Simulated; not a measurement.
**The first electron to leave Rn⁷⁺**

Rn⁷⁺ stands in [Xe] 4f14 5d10 6s1. From which sub-shell is an electron easiest to take? Each removal is a run of its own. The parent's configuration is the lowest that an earlier search found at this level.

The numbers are computed with a radial shooting solver on a logarithmic mesh, Libxc functionals (Dirac Kohn-Sham, BLYP, spin-unpolarised, spherical densities, finite nucleus), except any that are marked as measured or tabulated.

**1. Starting point**

```
element            : radon (Z = 86)
charge             : +7
electrons          : 79
configuration      : [Xe] 4f14 5d10 6s1
nuclear rms radius : 5.6915 fm
```

In the logs a row gives level, spin channel, occupation and eigenvalue; Etot, Ekin, Encl (electron-nucleus), Eh (Hartree) and Exc are energies, all in hartree; err is the last residual, it the number of iterations.

A shell typed twice in an input gives the lower j, then the higher j.

**2. The parent, Rn⁷⁺**

From an earlier run at this level the parent has E = -23601.924809 hartree and these outer levels (eV):

```
level  occupation  energy (eV)
4f5/2           6      -306.69
4f7/2           8      -299.63
5s1/2           2      -286.65
5p1/2           2      -237.53
5p3/2           4      -204.44
5d3/2           4      -133.18
5d5/2           6      -128.52
6s1/2           1      -98.431
```

**3. Remove 6s1/2: [Xe] 4f14 5d10**

Settings of this run:

```text
Z 86
configuration [Xe] 4f14 5d10
relativity Dirac
functional b88,lyp
spin unpolarised
j_filling energy
nucleus finite rms 5.6915 fm
c 137.035999084
```

Log:

```text
1s1/2   1   2.0000       -3618.70768222
2s1/2   1   2.0000        -661.52441088
2p1/2   1   2.0000        -637.01183310
2p3/2   1   4.0000        -535.90293822
3s1/2   1   2.0000        -165.09809268
3p1/2   1   2.0000        -153.88868773
3p3/2   1   4.0000        -131.02108487
3d3/2   1   4.0000        -112.67899066
3d5/2   1   6.0000        -107.89029519
4s1/2   1   2.0000         -42.24646489
4p1/2   1   2.0000         -37.28972189
4p3/2   1   4.0000         -31.53788828
4d3/2   1   4.0000         -23.48014822
4d5/2   1   6.0000         -22.40799517
4f5/2   1   6.0000         -11.88840925
4f7/2   1   8.0000         -11.62898800
5s1/2   1   2.0000         -11.13801652
5p1/2   1   2.0000          -9.33063745
5p3/2   1   4.0000          -8.10924804
5d3/2   1   4.0000          -5.47748999
5d5/2   1   6.0000          -5.30344594
Etot -23598.056970771275
Ekin 27955.15222320911
Encl -59815.09838668474
Eh 8684.00578498168
Exc -422.1165922773263
err 1.4667364508517774e-08
it 14
```

E − E(parent) = 105.25 eV.

**4. Remove 5d5/2: [Xe] 4f14 5d(3/2: 4, 5/2: 5) 6s1**

Input: that of step 3 with these lines changed.

```diff
@@ -1,3 +1,3 @@
 Z 86
-configuration [Xe] 4f14 5d10
+configuration [Xe] 4f14 5d4 5d5 6s1
 relativity Dirac
```

Log:

```text
1s1/2   1   2.0000       -3618.93819741
2s1/2   1   2.0000        -661.77057466
2p1/2   1   2.0000        -637.25693543
2p3/2   1   4.0000        -536.14928383
3s1/2   1   2.0000        -165.33613574
3p1/2   1   2.0000        -154.12728791
3p3/2   1   4.0000        -131.25870918
3d3/2   1   4.0000        -112.91933862
3d5/2   1   6.0000        -108.13021154
4s1/2   1   2.0000         -42.47554215
4p1/2   1   2.0000         -37.51886668
4p3/2   1   4.0000         -31.76565752
4d3/2   1   4.0000         -23.70820453
4d5/2   1   6.0000         -22.63559925
4f5/2   1   6.0000         -12.11526260
4f7/2   1   8.0000         -11.85555845
5s1/2   1   2.0000         -11.33735407
5p1/2   1   2.0000          -9.52386449
5p3/2   1   4.0000          -8.28985565
5d3/2   1   4.0000          -5.63684111
5d5/2   1   5.0000          -5.45831599
6s1/2   1   1.0000          -4.19921680
Etot -23596.836044867043
Ekin 27955.306147663483
Encl -59797.261900226586
Eh 8666.811260032377
Exc -421.6915523363151
err 1.690775924485029e-08
it 14
```

E − E(parent) = 138.47 eV.

**5. Remove 5d3/2: [Xe] 4f14 5d(3/2: 3, 5/2: 6) 6s1**

Input: that of step 4 with these lines changed.

```diff
@@ -1,3 +1,3 @@
 Z 86
-configuration [Xe] 4f14 5d4 5d5 6s1
+configuration [Xe] 4f14 5d3 5d6 6s1
 relativity Dirac
```

Log:

```text
1s1/2   1   2.0000       -3618.95976889
2s1/2   1   2.0000        -661.78982122
2p1/2   1   2.0000        -637.27693765
2p3/2   1   4.0000        -536.16874582
3s1/2   1   2.0000        -165.35275255
3p1/2   1   2.0000        -154.14401747
3p3/2   1   4.0000        -131.27528748
3d3/2   1   4.0000        -112.93601014
3d5/2   1   6.0000        -108.14679916
4s1/2   1   2.0000         -42.49106965
4p1/2   1   2.0000         -37.53440287
4p3/2   1   4.0000         -31.78109453
4d3/2   1   4.0000         -23.72358199
4d5/2   1   6.0000         -22.65092197
4f5/2   1   6.0000         -12.13036625
4f7/2   1   8.0000         -11.87062811
5s1/2   1   2.0000         -11.34862050
5p1/2   1   2.0000          -9.53453535
5p3/2   1   4.0000          -8.29930883
5d3/2   1   3.0000          -5.64462066
5d5/2   1   6.0000          -5.46575078
6s1/2   1   1.0000          -4.20217232
Etot -23596.65734734432
Ekin 27954.770880836328
Encl -59795.42432788645
Eh 8665.662852757949
Exc -421.6667530521454
err 1.6899134729218375e-08
it 14
```

E − E(parent) = 143.33 eV.

**6. Remove 5p3/2: [Kr] 4d10 4f14 5s2 5p(1/2: 2, 3/2: 3) 5d10 6s1**

Input: that of step 5 with these lines changed.

```diff
@@ -1,3 +1,3 @@
 Z 86
-configuration [Xe] 4f14 5d3 5d6 6s1
+configuration [Kr] 4d10 4f14 5s2 5p2 5p3 5d10 6s1
 relativity Dirac
```

Log:

```text
1s1/2   1   2.0000       -3619.07948806
2s1/2   1   2.0000        -661.87366857
2p1/2   1   2.0000        -637.36631670
2p3/2   1   4.0000        -536.25360679
3s1/2   1   2.0000        -165.43296005
3p1/2   1   2.0000        -154.22480750
3p3/2   1   4.0000        -131.35569170
3d3/2   1   4.0000        -113.01451150
3d5/2   1   6.0000        -108.22530053
4s1/2   1   2.0000         -42.56996040
4p1/2   1   2.0000         -37.61335187
4p3/2   1   4.0000         -31.85931887
4d3/2   1   4.0000         -23.80106299
4d5/2   1   6.0000         -22.72809801
4f5/2   1   6.0000         -12.20674705
4f7/2   1   8.0000         -11.94682375
5s1/2   1   2.0000         -11.40186186
5p1/2   1   2.0000          -9.58474911
5p3/2   1   3.0000          -8.34335073
5d3/2   1   4.0000          -5.68045678
5d5/2   1   6.0000          -5.49992870
6s1/2   1   1.0000          -4.21532635
Etot -23593.998541361576
Ekin 27951.946249487708
Encl -59784.51554303316
Eh 8660.08828628822
Exc -421.5175341043486
err 1.6826133835590277e-08
it 14
```

E − E(parent) = 215.68 eV.

**7. Summary of results**

```
        case                             final configuration  Δ-SCF (eV)  −ε of the level emptied (eV)
remove 6s1/2                                  [Xe] 4f14 5d10      105.25                        98.431
remove 5d5/2                [Xe] 4f14 5d(3/2: 4, 5/2: 5) 6s1      138.47                        128.52
remove 5d3/2                [Xe] 4f14 5d(3/2: 3, 5/2: 6) 6s1      143.33                        133.18
remove 5p3/2  [Kr] 4d10 4f14 5s2 5p(1/2: 2, 3/2: 3) 5d10 6s1      215.68                        204.44
```

What this shows: Removal from 6s1/2 costs least (105.25 eV), ahead of 5d5/2 (138.47 eV). 6s1/2 is also the highest occupied level of the parent. NIST lists 102 eV (theoretical), between the same two configurations. Spin polarisation and multiplet splitting are left out, so open shells lie too high by an amount that depends on their filling.

Run times: 5 timed runs behind this took 0.11 s of wall time each, on one thread (processor not recorded).
